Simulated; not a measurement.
# H₉InO₃Si₃: single points with varied inputs, part 2 of 2

Gaussian basis; the settings change from run to run.

**7. PBE0/def2-mTZVP**

Set apart from the defaults: charge +1, multiplicity 2, restricted open-shell orbitals, a point charge of 0.50 e beside it, D3(BJ) with three-body dispersion.

in.yaml

```yaml
crystal:
  periodic: [false, false, false]
  atoms:
    - {symbol: Si, position_ang: [0.854612, -3.024848, -0.338850]}
    - {symbol: O, position_ang: [0.411459, -1.689632, -1.174800]}
    - {symbol: In, position_ang: [-0.047411, 0.147353, -0.694994]}
    - {symbol: O, position_ang: [-0.400066, 1.455757, -2.093187]}
    - {symbol: Si, position_ang: [-0.807994, 3.041364, -2.120533]}
    - {symbol: O, position_ang: [-0.159616, 0.699216, 1.183597]}
    - {symbol: Si, position_ang: [-0.035175, -0.051090, 2.631380]}
    - {symbol: H, position_ang: [1.638787, -3.909807, -1.238017]}
    - {symbol: H, position_ang: [1.694574, -2.663861, 0.839898]}
    - {symbol: H, position_ang: [-0.340053, -3.762955, 0.154358]}
    - {symbol: H, position_ang: [-2.104918, 3.274457, -1.425966]}
    - {symbol: H, position_ang: [0.230619, 3.875084, -1.453521]}
    - {symbol: H, position_ang: [-0.932778, 3.461914, -3.539382]}
    - {symbol: H, position_ang: [-0.800335, 0.725630, 3.640782]}
    - {symbol: H, position_ang: [1.386806, -0.143385, 3.062104]}
    - {symbol: H, position_ang: [-0.588510, -1.435188, 2.567122]}
basis:
  gaussian: {orbitals: def2-mTZVP, point_charges: [{charge: 0.50, position_ang: [5.104, -0.847, 0.919]}]}
total_charge: 1
magnetization: {spin_polarized: false, initial_magnetization: 1}
hamiltonian: {xc: {name: PBE0}, dispersion: d3bjatm}
output: {forces: true}
```

Command:

```sh
$ dft run in.yaml --threads 2 --pin off --events-out ev --progress --plain --max-ram 32768MiB --backend cpu
```

The program printed:

```text
Functional definition: PBE0
  name "PBE0"
  cite "Adamo & Barone, J. Chem. Phys. 110, 6158 (1999) doi:10.1063/1.478522"
  cite "Perdew, Burke & Ernzerhof, Phys. Rev. Lett. 77, 3865 (1996) doi:10.1103/PhysRevLett.77.3865"
  parent pbe
  parameter a = 0.25
  parameter kappa = 0.804
  parameter beta = 0.06672455060314922
  exchange = (1 - a)*pbe_x(kappa = kappa, mu = beta*pi^2/3) + a*exact_x
  correlation = pbe_c(beta = beta)
1941 factors; integrals over basis functions are off by at most 7.3e-4 eV
mean field evaluation 1: about -35044.4406 eV, gradient 1.3e2 eV
mean field evaluation 2: about -35044.4742 eV, gradient 1.3e2 eV
mean field evaluation 4: about -35059.9250 eV, gradient 6.6e1 eV
mean field evaluation 8: about -35070.3129 eV, gradient 1.8e1 eV
mean field evaluation 16: about -35072.4346 eV, gradient 2.8e-1 eV
mean field evaluation 32: about -35072.4642 eV, gradient 2.9e-5 eV
mean field evaluation 64: about -35072.3827 eV, gradient 1.1e0 eV
mean field evaluation 96: about -35072.3436 eV, gradient 1.3e0 eV
mean field evaluation 128: about -35072.4615 eV, gradient 1.4e-1 eV
mean field evaluation 160: about -35072.0910 eV, gradient 4.4e0 eV
mean field -35072.46415719 eV, -1288.8892848067 hartree, gradient 3.6e-6 eV, S^2 0.750000; 12 other end points of the search recorded, 0 dependent functions left out
the calculation of the forces begins
reference -35072.46421827 eV, -1288.8892870513 hartree; 48, 47 occupied and 153, 154 virtual orbitals, 1941 factors
Total energy: -35072.82244176 eV, -1288.9024515217 hartree
Atom 0 at     0.854612    -3.024848    -0.338850 Å, force    -0.053877    -0.552193     0.568740 eV/Å
Atom 1 at     0.411459    -1.689632    -1.174800 Å, force     0.028016     0.162211    -0.098381 eV/Å
Atom 2 at    -0.047411     0.147353    -0.694994 Å, force    -0.291393    -0.139552    -0.340644 eV/Å
Atom 3 at    -0.400066     1.455757    -2.093187 Å, force     0.437290    -0.012309     0.068082 eV/Å
Atom 4 at    -0.807994     3.041364    -2.120533 Å, force    -1.320271     0.439018    -0.535833 eV/Å
Atom 5 at    -0.159616     0.699216     1.183597 Å, force    -0.060446     0.263141    -0.099427 eV/Å
Atom 6 at    -0.035175    -0.051090     2.631380 Å, force     0.564190    -0.428957     0.608806 eV/Å
Atom 7 at     1.638787    -3.909807    -1.238017 Å, force     0.089595    -0.048782    -0.199338 eV/Å
Atom 8 at     1.694574    -2.663861     0.839898 Å, force     0.103968     0.146272    -0.060045 eV/Å
Atom 9 at    -0.340053    -3.762955     0.154358 Å, force    -0.087427     0.001594    -0.093156 eV/Å
Atom 10 at    -2.104918     3.274457    -1.425966 Å, force     0.174309    -0.060732     0.162014 eV/Å
Atom 11 at     0.230619     3.875084    -1.453521 Å, force     0.434239     0.060921     0.186841 eV/Å
Atom 12 at    -0.932778     3.461914    -3.539382 Å, force     0.257785     0.007179    -0.072428 eV/Å
Atom 13 at    -0.800335     0.725630     3.640782 Å, force    -0.234638     0.162820     0.039737 eV/Å
Atom 14 at     1.386806    -0.143385     3.062104 Å, force    -0.031245     0.081979    -0.085803 eV/Å
Atom 15 at    -0.588510    -1.435188     2.567122 Å, force    -0.181819    -0.058161    -0.099099 eV/Å
Dipole moment:    -0.200661     0.202406     0.133767 e Å
```

Run time: 2.2 min. Hardware: 2 threads of AMD EPYC 7R13, shared host; peak memory 1.1 GiB.

Largest force 1.491 eV/Å.

**8. CCSD/def2-TZVPP**

Options: a point charge of 0.50 e beside it, correlated electrons set to all.

in.yaml: that of step 7 with these lines changed.

```diff
@@ -20,6 +20,4 @@
 basis:
-  gaussian: {orbitals: def2-mTZVP, point_charges: [{charge: 0.50, position_ang: [5.104, -0.847, 0.919]}]}
-total_charge: 1
-magnetization: {spin_polarized: false, initial_magnetization: 1}
-hamiltonian: {xc: {name: PBE0}, dispersion: d3bjatm}
-output: {forces: true}
+  gaussian: {orbitals: def2-TZVPP, point_charges: [{charge: 0.50, position_ang: [4.928, 0.675, -0.962]}]}
+hamiltonian: {xc: {name: HF}}
+correlation: {method: ccsd, electrons: all}
```

Command:

```sh
$ dft run in.yaml --threads 2 --pin off --events-out ev --progress --plain --max-ram 32768MiB --backend cuda --devices 0, --max-vram 18GiB
```

The program printed:

```text
Functional definition: HF
  name "HF"
  cite "Fock, Z. Phys. 61, 126 (1930) doi:10.1007/BF01340294"
  parent pbe
  exchange = exact_x
  correlation = 0
2489 factors; integrals over basis functions are off by at most 1.1e-3 eV
mean field evaluation 1: about -34988.7854 eV, gradient 6.8e1 eV
mean field evaluation 2: about -34989.1522 eV, gradient 6.8e1 eV
mean field evaluation 4: about -34997.8980 eV, gradient 4.7e0 eV
mean field evaluation 8: about -34998.0055 eV, gradient 3.0e-1 eV
mean field evaluation 16: about -34988.7886 eV, gradient 6.8e1 eV
mean field -34998.00575922 eV, -1286.1529891510 hartree, gradient 2.2e-6 eV, S^2 0.000000; 0 other end points of the search recorded, 0 dependent functions left out
reference -34998.00575922 eV, -1286.1529891510 hartree; 48, 48 occupied and 347, 347 virtual orbitals, 2489 factors
second order -52.71581715 eV of doubles, -0.00000000 eV of singles
cycle   1  -52.53365142 eV  change    1.8e-1 eV  update   1.7e-1
cycle   2  -53.75594326 eV  change    -1.2e0 eV  update   5.6e-2
cycle   3  -54.07670138 eV  change   -3.2e-1 eV  update   3.1e-2
cycle   4  -54.04452633 eV  change    3.2e-2 eV  update   7.9e-3
cycle   5  -54.03569031 eV  change    8.8e-3 eV  update   4.0e-3
cycle   6  -54.03915799 eV  change   -3.5e-3 eV  update   1.3e-3
cycle   7  -54.03912819 eV  change    3.0e-5 eV  update   6.3e-4
cycle   8  -54.03869672 eV  change    4.3e-4 eV  update   2.2e-4
cycle   9  -54.03882302 eV  change   -1.3e-4 eV  update   1.0e-4
cycle  10  -54.03888990 eV  change   -6.7e-5 eV  update   3.2e-5
Total energy: -35052.04464912 eV, -1288.1388817258 hartree
```

Run time: 77 s. Hardware: 1 × H100 (card shared with other runs) with 2 threads of AMD EPYC 7R13, shared host; peak host memory 1.6 GiB.

T1 0.012.

**9. All runs side by side**

```csv
level,charge,multiplicity,geometry,functions,energy (eV),time
B3LYP/x2c-TZVPPall,1,2,relaxed,405,-190007.816,55 s
wB97/STO-3G,0,1,relaxed,78,-184264.229,4.8 s
wB97M-V/def2-mTZVP,0,1,shaken,201,-35095.185,29 s
B2PLYP/def2-TZVPP,0,3,relaxed,395,-35077.843,60 s
HF/def2-TZVPP,0,1,shaken,395,-34997.729,15 s
PBE0/def2-mTZVP,1,2,"relaxed, point charge",201,-35072.822,2.2 min
CCSD/def2-TZVPP,0,1,"relaxed, point charge",395,-35052.045,77 s
```

**10. Outcome**

What follows sums up all 2 parts.

| quantity | value |
| --- | --- |
| runs | 7 |
| quickest | wB97/STO-3G, 4.8 s |
| slowest | PBE0/def2-mTZVP, 2.2 min |

What this shows: The runs differ in state or geometry as well as level, so their energies can't be set against each other. PBE0/def2-mTZVP took 28 times as long as wB97/STO-3G. The jobs differ in tasks and options as well as level.
